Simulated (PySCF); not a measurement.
# How the numerical set-up moves the result for AlI

Aim: see how much the energy and properties of AlI depend on the numerical set-up.

Computed with PySCF 2.14.0. Level: method and basis as typed in the scripts.

5 further runs of the same task are left out: 3 for a known fault of the program, 2 that didn't finish.

### Step 1. Where the work starts

AlI: 2 atoms, charge 0, spin multiplicity 1.

Bond lengths: Al1–I2 2.505 Å.

### Step 2. The base run

Input file input.py:

```python
from pyscf import gto, dft
from pyscf.prop.polarizability import rhf as pol

mol = gto.M(
    atom='Al 0 0 0; I 0 0 2.505',
    basis='def2-svpd',
    ecp={'I': 'def2-svpd'},
    charge=0,
    spin=0,
    verbose=4,
)
mf = dft.RKS(mol, xc='o3lyp')
mf.kernel()
print('polarizability (a.u.)')
print(pol.Polarizability(mf).polarizability().round(4))
mf.dip_moment()
print('orbital energies (hartree):', mf.mo_energy[..., max(0, mol.nelec[1]-3):mol.nelec[0]+3].round(4))
```

Run with:

```sh
> OMP_NUM_THREADS=1 python input.py
```

The log of this run is left out.

It gives: E(SCF) = -540.378474 Eh, 12 cycles, μ = 1.36 D, α(xx, yy, zz) = 65.5, 65.5, 104.0 bohr³.

The bond length is a typed value, not an optimised one.

### Step 3. X2c-svpall (core potential off, X2C on)

Edit 1 changes basis set: def2-svpd → x2c-svpall; core potential: on → off; spin-free X2C: off → on. The core potential changes with it: totals don't compare.

Edit input.py of step 2 so:

```diff
@@ -5,4 +5,3 @@
     atom='Al 0 0 0; I 0 0 2.505',
-    basis='def2-svpd',
-    ecp={'I': 'def2-svpd'},
+    basis='x2c-svpall',
     charge=0,
@@ -12,2 +11,3 @@
 mf = dft.RKS(mol, xc='o3lyp')
+mf = mf.sfx2c1e()
 mf.kernel()
```

Run with:

```sh
> OMP_NUM_THREADS=1 python input.py
```

What it wrote, cut to the lines that bear on the results:

```text
[lines on the frontier levels of each cycle are left out]
PySCF version 2.14.0

[INPUT] verbose = 4
[INPUT] num. atoms = 2
[INPUT] num. electrons = 66
[INPUT] charge = 0
[INPUT] spin (= nelec alpha-beta = 2S) = 0
[INPUT] symmetry False subgroup None
[INPUT] Mole.unit = angstrom
[INPUT] Symbol           X                Y                Z      unit          X                Y                Z       unit  Magmom
[INPUT]  1 Al     0.000000000000   0.000000000000   0.000000000000 AA    0.000000000000   0.000000000000   0.000000000000 Bohr   0.0
[INPUT]  2 I      0.000000000000   0.000000000000   2.505000000000 AA    0.000000000000   0.000000000000   4.733763942035 Bohr   0.0

nuclear repulsion = 145.550139051449
number of shells = 6
number of NR pGTOs = 141
number of NR cGTOs = 54
basis = x2c-svpall
ecp = {}

******** <class 'pyscf.x2c.sfx2c1e.sfX2C1eRKS'> ********
method = sfX2C1eRKS
initial guess = minao
damping factor = 0
level_shift factor = 0
DIIS = <class 'pyscf.scf.diis.CDIIS'>
diis_start_cycle = 1
diis_space = 8
diis_damp = 0
SCF conv_tol = 1e-09
SCF conv_tol_grad = None
SCF max_cycles = 50
direct_scf = True
direct_scf_tol = 1e-13
XC library pyscf.dft.libxc version 7.0.0
    S. Lehtola, C. Steigemann, M. J.T. Oliveira, and M. A.L. Marques.,  SoftwareX 7, 1–5 (2018)
XC functionals = o3lyp
    W.-M. Hoe, A. J. Cohen, and N. C. Handy.,  Chem. Phys. Lett. 341, 319–328 (2001)
    A. J. Cohen and N. C. Handy.,  Mol. Phys. 99, 607 (2001)
radial grids:
    Treutler-Ahlrichs [JCP 102, 346 (1995); DOI:10.1063/1.469408] (M4) radial grids

becke partition: Becke, JCP 88, 2547 (1988); DOI:10.1063/1.454033
pruning grids: <function nwchem_prune>
grids dens level: 3
symmetrized grids: False
atomic radii adjust function: <function treutler_atomic_radii_adjust>
small_rho_cutoff = 0

******** <class 'pyscf.x2c.sfx2c1e.SpinFreeX2CHelper'> ********
approx = 1e
xuncontract = 1
Set gradient conv threshold to 3.16228e-05
Initial guess from minao.
tot grids = 41144
init E= -7359.39718661801
cycle= 1 E= -7359.45087839928  delta_E= -0.0537  |g|= 0.268  |ddm|= 1.54
cycle= 2 E= -7359.35070034968  delta_E=  0.1  |g|= 0.542  |ddm|= 1.58
cycle= 3 E= -7359.48232406163  delta_E= -0.132  |g|= 0.0326  |ddm|= 1.02
cycle= 4 E= -7359.48272836211  delta_E= -0.000404  |g|= 0.0157  |ddm|= 0.0929
cycle= 5 E= -7359.48283671065  delta_E= -0.000108  |g|= 0.00214  |ddm|= 0.027
cycle= 6 E= -7359.48283975938  delta_E= -3.05e-06  |g|= 0.000138  |ddm|= 0.00702
cycle= 7 E= -7359.48283977049  delta_E= -1.11e-08  |g|= 2.53e-05  |ddm|= 0.000514
cycle= 8 E= -7359.48283977075  delta_E= -2.67e-10  |g|= 3.4e-06  |ddm|= 5.43e-05
Extra cycle  E= -7359.48283977074  delta_E= 1.18e-11  |g|= 5.39e-06  |ddm|= 1.89e-05
converged SCF energy = -7359.48283977074
polarizability (a.u.)
Isotropic polarizability 63.4938914308
Polarizability anisotropy 43.4331399711
[[49.0162  0.     -0.    ]
 [ 0.     49.0162  0.    ]
 [-0.      0.     92.4493]]
Dipole moment(X, Y, Z, Debye): -0.00000,  0.00000, -1.08169
orbital energies (hartree): [-0.2578 -0.2578 -0.2218 -0.0748 -0.0748  0.0119]
```

It took 5.1 s on 1 thread of Arm Neoverse V2, shared host.

Outcome: E(SCF) = -7359.482840 Eh, 8 cycles, μ = 1.08 D, α(xx, yy, zz) = 49.0, 49.0, 92.4 bohr³.

### Step 4. Def2-svp

Edit 2 changes basis set: def2-svpd → def2-svp.

Edit input.py of step 2 so:

```diff
@@ -5,4 +5,4 @@
     atom='Al 0 0 0; I 0 0 2.505',
-    basis='def2-svpd',
-    ecp={'I': 'def2-svpd'},
+    basis='def2-svp',
+    ecp={'I': 'def2-svp'},
     charge=0,
```

Run with:

```sh
> OMP_NUM_THREADS=1 python input.py
```

What it wrote:

```text
PySCF version 2.14.0

[INPUT] verbose = 4
[INPUT] num. atoms = 2
[INPUT] num. electrons = 38
[INPUT] charge = 0
[INPUT] spin (= nelec alpha-beta = 2S) = 0
[INPUT] symmetry False subgroup None
[INPUT] Mole.unit = angstrom
[INPUT] Symbol           X                Y                Z      unit          X                Y                Z       unit  Magmom
[INPUT]  1 Al     0.000000000000   0.000000000000   0.000000000000 AA    0.000000000000   0.000000000000   0.000000000000 Bohr   0.0
[INPUT]  2 I      0.000000000000   0.000000000000   2.505000000000 AA    0.000000000000   0.000000000000   4.733763942035 Bohr   0.0

nuclear repulsion = 68.6557259676647
number of shells = 18
number of NR pGTOs = 97
number of NR cGTOs = 44
basis = def2-svp
ecp = {'I': 'def2-svp'}

******** <class 'pyscf.dft.rks.RKS'> ********
method = RKS
initial guess = minao
damping factor = 0
level_shift factor = 0
DIIS = <class 'pyscf.scf.diis.CDIIS'>
diis_start_cycle = 1
diis_space = 8
diis_damp = 0
SCF conv_tol = 1e-09
SCF conv_tol_grad = None
SCF max_cycles = 50
direct_scf = True
direct_scf_tol = 1e-13
XC library pyscf.dft.libxc version 7.0.0
    S. Lehtola, C. Steigemann, M. J.T. Oliveira, and M. A.L. Marques.,  SoftwareX 7, 1–5 (2018)
XC functionals = o3lyp
    W.-M. Hoe, A. J. Cohen, and N. C. Handy.,  Chem. Phys. Lett. 341, 319–328 (2001)
    A. J. Cohen and N. C. Handy.,  Mol. Phys. 99, 607 (2001)
radial grids:
    Treutler-Ahlrichs [JCP 102, 346 (1995); DOI:10.1063/1.469408] (M4) radial grids

becke partition: Becke, JCP 88, 2547 (1988); DOI:10.1063/1.454033
pruning grids: <function nwchem_prune>
grids dens level: 3
symmetrized grids: False
atomic radii adjust function: <function treutler_atomic_radii_adjust>
small_rho_cutoff = 0
Set gradient conv threshold to 3.16228e-05
Initial guess from minao.
tot grids = 41144
init E= -509.29538115402
  HOMO = -0.654140973740219  LUMO = -0.526297608312904  gap/eV = 3.47880
cycle= 1 E= -538.162855770125  delta_E= -28.9  |g|= 3.19  |ddm|= 9.07
  HOMO = -0.0110821674655964  LUMO = 0.0328147054333527  gap/eV = 1.19449
cycle= 2 E= -531.96443330885  delta_E=  6.2  |g|= 4.19  |ddm|= 12.9
  HOMO = -0.0955034339815484  LUMO = 0.0269112512876708  gap/eV = 3.33107
cycle= 3 E= -539.79920725719  delta_E= -7.83  |g|= 0.894  |ddm|=   12
  HOMO = -0.217636656957835  LUMO = -0.120329622241223  gap/eV = 2.64786
cycle= 4 E= -538.404055021112  delta_E=  1.4  |g|= 1.94  |ddm|= 5.13
  HOMO = -0.225775343202575  LUMO = -0.0985313220045099  gap/eV = 3.46249
cycle= 5 E= -540.342694175266  delta_E= -1.94  |g|= 0.253  |ddm|= 2.36
  HOMO = -0.222730197367811  LUMO = -0.0790306049617935  gap/eV = 3.91027
cycle= 6 E= -540.373337032026  delta_E= -0.0306  |g|= 0.0741  |ddm|= 0.403
  HOMO = -0.224647330518793  LUMO = -0.0791758580284115  gap/eV = 3.95848
cycle= 7 E= -540.375535296396  delta_E= -0.0022  |g|= 0.0194  |ddm|= 0.131
  HOMO = -0.22351975604118  LUMO = -0.0770867778520254  gap/eV = 3.98464
cycle= 8 E= -540.37573410336  delta_E= -0.000199  |g|= 0.00245  |ddm|= 0.0375
  HOMO = -0.223588892169576  LUMO = -0.0772809241942516  gap/eV = 3.98124
cycle= 9 E= -540.375737207603  delta_E= -3.1e-06  |g|= 0.000552  |ddm|= 0.00809
  HOMO = -0.223619910457578  LUMO = -0.0773258102397916  gap/eV = 3.98087
cycle= 10 E= -540.37573739811  delta_E= -1.91e-07  |g|= 4.47e-05  |ddm|= 0.00142
  HOMO = -0.22363235880498  LUMO = -0.0773373373024257  gap/eV = 3.98089
cycle= 11 E= -540.375737398702  delta_E= -5.92e-10  |g|= 1.24e-05  |ddm|= 0.000141
  HOMO = -0.22363075610972  LUMO = -0.0773371429148215  gap/eV = 3.98085
Extra cycle  E= -540.375737398668  delta_E= 3.35e-11  |g|= 1.41e-05  |ddm|= 4.19e-05
converged SCF energy = -540.375737398668
polarizability (a.u.)
Isotropic polarizability 63.4513961604
Polarizability anisotropy 46.6688969287
[[47.8951  0.     -0.    ]
 [ 0.     47.8951  0.    ]
 [-0.      0.     94.564 ]]
Dipole moment(X, Y, Z, Debye): -0.00000, -0.00000, -1.30237
orbital energies (hartree): [-0.2604 -0.2604 -0.2236 -0.0773 -0.0773  0.0068]
```

It took 3.4 s on 1 thread of Arm Neoverse V2, shared host.

This run: E(SCF) = -540.375737 Eh, 11 cycles, μ = 1.30 D, α(xx, yy, zz) = 47.9, 47.9, 94.6 bohr³.

### Step 5. Comparison

```csv
run,E(SCF) (hartree),from base (eV),cycles,gap (eV),SCF dipole (D),functions
base,-540.378474,0,12,3.99,1.36,59
"x2c-svpall (core potential off, X2C on)",-7359.482840,not comparable,8,4.00,1.08,54
def2-svp,-540.375737,+0.0745,11,3.98,1.30,44
```

Wall time on 1 thread of Arm Neoverse V2, shared host, start-up included: base 5.2 s; x2c-svpall (core potential off, X2C on) 5.1 s; def2-svp 3.4 s.

**Reading.** def2-svp (44 functions) gives an energy 0.07 eV higher than def2-svpd (59).
